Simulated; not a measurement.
**CdTe: response to strain**

CdTe is deformed so: equal xy, yz and zx engineering shear strains of -1 %. What stress and forces result, by LAPW, PAW and all-electron datasets made for the crystal?

Computed with an electronic-structure code (DFT PBEsol, scalar-relativistic, unless a step's input says otherwise).

**1. The system as given**

The structure is trigonal, space group P3_121 (No. 152). The conventional cell has a = 4.625 Å, b = 4.625 Å, c = 10.500 Å, α = 90.00°, β = 90.00°, γ = 120.00°. Cd (site symmetry 2) has 4 Te at 2.89 to 2.91 Å in its first shell of neighbours. Te (site symmetry 2) is surrounded by 4 Cd at 2.89 to 2.91 Å.

As a file:

```xyz
6
Lattice="4.6247 0.0000 0.0000 -2.3123 4.0051 0.0000 0.0000 0.0000 10.5000" Properties=species:S:1:pos:R:3 pbc="T T T"
Cd   -1.1414    1.9770    7.0000
Cd    1.1709    2.0281    0.0000
Cd    2.2829    0.0000    3.5000
Te   -1.1495    1.9910    1.7500
Te    1.1628    2.0141    5.2500
Te    2.2990    0.0000    8.7500
```

Atoms are numbered in the order of the input: Cd1, Cd2, Cd3, Te4, Te5, Te6.

**2. The deformed structure**

Space group P3_121 before, P1 after.

**3. Full-potential LAPW**

Contents of input.yaml:

```yaml
crystal:
  lattice:
    - [4.6246684451, -0.0231233422, -0.0231233422]
    - [-2.3323596243, 4.0166420286, -0.0084637307]
    - [-0.05249988, -0.05249988, 10.499976]
  atoms:
    - { symbol: Cd, position: [0.0, 0.493627, 0.6666666667] }
    - { symbol: Cd, position: [0.506373, 0.506373, 0.0] }
    - { symbol: Cd, position: [0.493627, 0.0, 0.3333333333] }
    - { symbol: Te, position: [0.0, 0.497123, 0.1666666667] }
    - { symbol: Te, position: [0.502877, 0.502877, 0.5] }
    - { symbol: Te, position: [0.497123, 0.0, 0.8333333333] }
kpoints:
  mp_grid: { grid: [9, 9, 4] }
  band_path:
    path:
      - [0.0, 0.0, 0.0]
      - [0.0, 0.0, 0.5]
      - [-0.5, 0.5, 0.0]
      - [0.0, 0.0, 0.0]
      - [0.0, -0.5, 0.0]
      - [-0.5, 0.0, 0.5]
      - [0.0, 0.0, 0.0]
      - [-0.5, 0.0, 0.0]
      - [0.0, -0.5, 0.5]
    npoints: 5
scf:
  occupations: { method: fermi_dirac, width: 0.03 }
hamiltonian:
  xc: pbesol
  pseudopotentials: { kind: all_electron, lapw: { basis_error: 0.0005 } }
output:
  forces: true
  stress: true
  eigenvalues: true
```

The run is started by

```bash
$ dft run input.yaml --threads 2 --pin off --max-ram 8192MiB --backend cpu --events-out ev --progress --plain --runs-dir out
```

What it wrote:

```text
LAPW: plane waves up to 8.238 Å⁻¹, error target 5.0e-4 eV per atom; small_component_spin mean_spin; Cd in spheres of 1.445 Å, 20 of its electrons in bands, Dirac shells []; Te in spheres of 1.422 Å, 24 of its electrons in bands, Dirac shells []
Engine: dft
Pseudopotentials: kind: all_electron
Pseudopotential: Cd, LAPW, valence charge 20, Koelling and Harmon's equation, gaussian nucleus
Pseudopotential: Te, LAPW, valence charge 24, Koelling and Harmon's equation, gaussian nucleus
Functional definition: PBEsol
  exchange = pbesol_x
  correlation = pbesol_c
Crystal: 6 atoms, lattice volume = 194.468 Å³
Basis set: ecut = 258.54440232465726 eV, 1797 PW (Γ), exchange–correlation at level 2
Bands: 80, of which v1, the nominal top of the filled ones, is band 66 counted from 1 (65 counted from 0)
Symmetry: 1 space group operations
Space group: P1 (ITA 1), of the structure as read, at distance tolerance 5.8e-5 Å
k-points: 163 of 324 (time reversal used)
Non-local potential: Cd, projectors of the file, none
Non-local potential: Te, projectors of the file, none
Initial density: superposition of atomic densities (chi_scale 0.1, normalization cell, long waves kept (reshape's long-wave potential 0.00 eV rms))
Initial wavefunctions: plane waves of lowest kinetic energy (no species holds an atomic orbital)
Functional: x = pbesol(κ = 0.804, μ = 0.12345679012345678), c = pbesol(β = 0.046)
iter 1 solved again at ethr=1.40e-3 eV; its pass at ethr=1.00e-1 eV (dr2=1.85e0 eV) is discarded
SCF iter   1: F=—  HF=-1010915.527553 eV  |F-HF|=—  |Δ(HF+E_count)|=         —  Δρ=2.03e-2  dr2=1.85e0  ethr=1.40e-3  ⟨swp⟩=2.0  Hψ=82764  notcnv=0
preconditioner: auto → Resta (q_TF=auto, 2.558 Å⁻¹)  ε∞=4.1  [insulator: Δε(μ)=0.272 eV  Ē_g=11.148 eV  σ=0.030 eV  W_gap=0.98  n_scr=50 (ndim 8)  ℏωp=19.6 eV  f_vac=0.127  D(μ)=0.00/eV (n_scr^D=0)  ε∞_Penn≈4.1]
SCF iter   2: F=—  HF=-1010914.840832 eV  |F-HF|=—  |Δ(HF+E_count)|=   6.87e-1  Δρ=9.70e-3  dr2=3.60e-1  ethr=1.40e-3  ⟨swp⟩=2.0  Hψ=39937  notcnv=0
preconditioner: auto → Kerker (q_TF=auto, 2.558 Å⁻¹)  [metal: Δε(μ)=0.048 eV  Ē_g=11.582 eV  σ=0.030 eV  W_gap=0.34  n_scr=50 (ndim 8)  ℏωp=19.6 eV  f_vac=0.129  D(μ)=0.14/eV (n_scr^D=0)]
SCF iter   3: F=—  HF=-1010914.782853 eV  |F-HF|=—  |Δ(HF+E_count)|=   5.80e-2  Δρ=6.34e-3  dr2=1.72e-1  ethr=2.73e-4  ⟨swp⟩=2.0  Hψ=39400  notcnv=0
iter 4 solved again at ethr=1.07e-5 eV; its pass at ethr=1.30e-4 eV (dr2=1.41e-2 eV) is discarded
SCF iter   4: F=—  HF=-1010914.736799 eV  |F-HF|=—  |Δ(HF+E_count)|=         —  Δρ=2.05e-3  dr2=1.41e-2  ethr=1.07e-5  ⟨swp⟩=2.0  Hψ=66342  notcnv=0
the basis was enlarged: its passes take 380.5 KiB over the memory plan, 2 of 2 planned eigensolver slots
SCF iter   5: F=—  HF=-1010914.740263 eV  |F-HF|=—  |Δ(HF+E_count)|=   3.46e-3  Δρ=4.27e-4  dr2=5.45e-4  ethr=1.06e-5  ⟨swp⟩=2.0  Hψ=37654  notcnv=0
SCF iter   6: F=—  HF=-1010914.740518 eV  |F-HF|=—  |Δ(HF+E_count)|=   2.55e-4  Δρ=1.78e-4  dr2=1.11e-4  ethr=4.13e-7  ⟨swp⟩=2.4  Hψ=37788  notcnv=0
SCF iter   7: F=—  HF=-1010914.740504 eV  |F-HF|=—  |Δ(HF+E_count)|=   1.49e-5  Δρ=8.71e-5  dr2=2.63e-5  ethr=8.40e-8  ⟨swp⟩=2.1  Hψ=37680  notcnv=0
SCF iter   8: F=—  HF=-1010914.740503 eV  |F-HF|=—  |Δ(HF+E_count)|=   9.35e-7  Δρ=2.84e-5  dr2=3.61e-6  ethr=1.99e-8  ⟨swp⟩=3.0  Hψ=38685  notcnv=0
SCF iter   9: F=—  HF=-1010914.740503 eV  |F-HF|=—  |Δ(HF+E_count)|=   3.13e-7  Δρ=1.35e-5  dr2=8.15e-7  ethr=2.73e-9  ⟨swp⟩=3.0  Hψ=38027  notcnv=0
SCF iter  10: F=—  HF=-1010914.740503 eV  |F-HF|=—  |Δ(HF+E_count)|=   9.90e-9  Δρ=7.75e-6  dr2=2.63e-7  ethr=6.17e-10  ⟨swp⟩=2.0  Hψ=37658  notcnv=0
SCF iter  11: F=-1010914.740503 eV  HF=-1010914.740503 eV  |F-HF|=1.51e-9  |Δ(HF+E_count)|=   7.86e-8  Δρ=3.96e-6  dr2=8.02e-8  ethr=1.99e-10  ⟨swp⟩=2.5  Hψ=37778  notcnv=0
SCF 1 converged in 11 iterations: F = -1010914.740503 eV  dr2 = 8.02e-8
NSCF: frozen V_eff on 41 k-points
SCF converged after 11 iterations
Free energy (F): -1010914.740503 eV
Harris-Foulkes:  -1010914.740503 eV  (|F-HF|=1.51e-9)
Internal energy: -1010914.739919 eV  (E = F + TS)
E sigma→0 (E₀):  -1010914.740211 eV
Entropy (-TS):   -0.000584 eV (-0.097 meV/atom)
Fermi energy:    9.522998 eV
--- Per-component energies (eV) ---
  E_band       = -4834.718792
  E_kinetic    = 1063632.100839
  E_xc         = -26547.712074
  E_electrostatic = -2047999.128684  (all electrons and nuclei)
  E_smearing   = -0.000584  (= −TS)
  E_closure    = 0.000000  (closes the sum)
  E_atoms      = -1010898.910839  (free atoms, spherical and without spin; not in F)
  Σ components = -1010914.740503   (vs F -1010914.740503, Δ=0.00e0)
  Basis errors (estimates in eV, not in F): energy 2.2e-4 per atom: plane waves 2.0e-4 (1.2e-4 summed), levels above the bands 1.2e-102, relativity 2.0e-9, radial functions 1.9e-5, core shells 1.6e-7; eigenvalues (radial functions only) 3.5e-7; not estimated: angular momenta, meshes, grids; target (lapw.basis_error) 5.0e-4; muffin-tin radii Cd 1.445 Å, Te 1.422 Å
--- Forces (eV/Å), atoms counted from 1 ---
  atom   1  Cd    -0.01098249    -0.01895449    -0.02296329
  atom   2  Cd    -0.05783817     0.02537057    -0.02140218
  atom   3  Cd     0.01481392     0.05035181     0.04449857
  atom   4  Te     0.01873128    -0.04366970    -0.02188013
  atom   5  Te    -0.01824129    -0.01964911    -0.01612907
  atom   6  Te     0.05351562     0.00655297     0.03787607
  max |Σ_I F_I| component: 2.05e-6 eV/Å
--- Stress (GPa, compression-positive) ---
       -2.555074       0.211010       0.249429
        0.211010      -2.540546       0.254014
        0.249429       0.254014      -2.872341
  P = ⅓ Tr σ = -2.6560 GPa (-26.560 kbar)
--- Band table (eV; the first three rows and the last of 163) ---
  k-point 0: bands = ["-149.0572", "-149.0462", "-149.0345", "-99.1799", "-99.1693", "-99.1641", "-99.1583", "-99.1532", "-99.1414", "-99.1334", "-99.1216", "-99.1093", "-92.6390", "-92.6312", "-92.6225", "-53.7433", "-53.7349", "-53.7285", "-53.7264", "-53.7255", "-53.7207", "-53.7193", "-53.7129", "-53.7103", "-26.6269", "-26.6200", "-26.6158", "-26.6094", "-26.6042", "-26.5981", "-26.5932", "-26.5813", "-26.5765", "-26.5697", "-26.5693", "-26.5648", "-26.5578", "-26.5521", "-26.5452", "-1.8127", "-1.2278", "-1.2083", "1.1107", "1.1180", "1.2546", "1.2614", "1.2712", "1.3107", "1.3228", "1.3472", "1.3544", "1.3560", "1.3669", "1.3725", "1.4182", "1.5098", "1.5115", "5.6369", "5.6632", "7.6977", "8.9228", "8.9482", "8.9513", "8.9865", "9.1368", "9.4124", "9.4526", "11.8467", "11.9008", "13.4621", "13.4791", "14.2535", "14.2984", "15.3952", "15.6553", "15.8252", "15.8728", "15.9290", "16.2028", "16.2095"]
  k-point 1: bands = ["-149.0572", "-149.0462", "-149.0345", "-99.1799", "-99.1693", "-99.1641", "-99.1583", "-99.1532", "-99.1414", "-99.1334", "-99.1216", "-99.1093", "-92.6390", "-92.6312", "-92.6225", "-53.7433", "-53.7349", "-53.7285", "-53.7264", "-53.7255", "-53.7207", "-53.7193", "-53.7129", "-53.7103", "-26.6269", "-26.6201", "-26.6158", "-26.6094", "-26.6042", "-26.5981", "-26.5932", "-26.5813", "-26.5765", "-26.5697", "-26.5693", "-26.5648", "-26.5578", "-26.5521", "-26.5452", "-1.7655", "-1.4335", "-1.0462", "1.0709", "1.1762", "1.2468", "1.2592", "1.2755", "1.2918", "1.3254", "1.3417", "1.3456", "1.3554", "1.3590", "1.3927", "1.4237", "1.4675", "1.5679", "5.0723", "6.4685", "7.7945", "8.4305", "8.4830", "8.9318", "9.0073", "9.1163", "9.3380", "10.3533", "11.6196", "11.9786", "13.0658", "14.0606", "14.1105", "14.8193", "14.9495", "15.3708", "15.5742", "15.7460", "16.0083", "16.1780", "16.2763"]
  k-point 2: bands = ["-149.0572", "-149.0462", "-149.0345", "-99.1799", "-99.1693", "-99.1641", "-99.1583", "-99.1532", "-99.1414", "-99.1334", "-99.1216", "-99.1093", "-92.6390", "-92.6312", "-92.6225", "-53.7433", "-53.7349", "-53.7285", "-53.7264", "-53.7255", "-53.7207", "-53.7193", "-53.7129", "-53.7103", "-26.6269", "-26.6201", "-26.6158", "-26.6094", "-26.6042", "-26.5981", "-26.5932", "-26.5813", "-26.5765", "-26.5697", "-26.5693", "-26.5648", "-26.5578", "-26.5521", "-26.5452", "-1.6421", "-1.6195", "-0.9801", "1.0554", "1.2372", "1.2392", "1.2465", "1.2641", "1.2695", "1.3305", "1.3348", "1.3440", "1.3514", "1.3609", "1.4009", "1.4372", "1.4430", "1.5986", "4.8584", "7.4118", "7.4315", "8.0717", "8.0725", "8.9332", "9.0527", "9.0692", "9.4950", "11.1036", "11.1239", "12.0080", "12.9228", "14.2556", "14.3502", "14.8472", "14.8830", "15.5052", "15.5272", "15.6931", "15.7142", "15.8102", "15.8271"]
  k-point 162: bands = ["-149.0572", "-149.0462", "-149.0345", "-99.1799", "-99.1693", "-99.1641", "-99.1583", "-99.1532", "-99.1414", "-99.1334", "-99.1216", "-99.1093", "-92.6390", "-92.6312", "-92.6225", "-53.7434", "-53.7349", "-53.7285", "-53.7265", "-53.7255", "-53.7207", "-53.7193", "-53.7129", "-53.7104", "-26.6271", "-26.6197", "-26.6159", "-26.6092", "-26.6043", "-26.5979", "-26.5928", "-26.5812", "-26.5766", "-26.5697", "-26.5692", "-26.5649", "-26.5574", "-26.5522", "-26.5449", "-1.3038", "-1.1752", "-1.0855", "1.1692", "1.2138", "1.2355", "1.2908", "1.3122", "1.3286", "1.3444", "1.3588", "1.3723", "1.3807", "1.3995", "1.4130", "1.5521", "1.6757", "1.8418", "5.0126", "5.3913", "6.1294", "6.9097", "7.3846", "7.8172", "8.1236", "8.4246", "8.6253", "11.1870", "11.6283", "12.0687", "12.8167", "13.2954", "14.1568", "14.3810", "15.3345", "15.8330", "16.1221", "16.4995", "16.9156", "18.0386", "18.5314"]
```

It took 13 min on 2 threads of Arm Neoverse V1, shared host; peak memory 2.9 GiB.

In short: pressure -2.66 GPa; no gap; largest force 0.069 eV/Å.

[end of part 1 of 2]
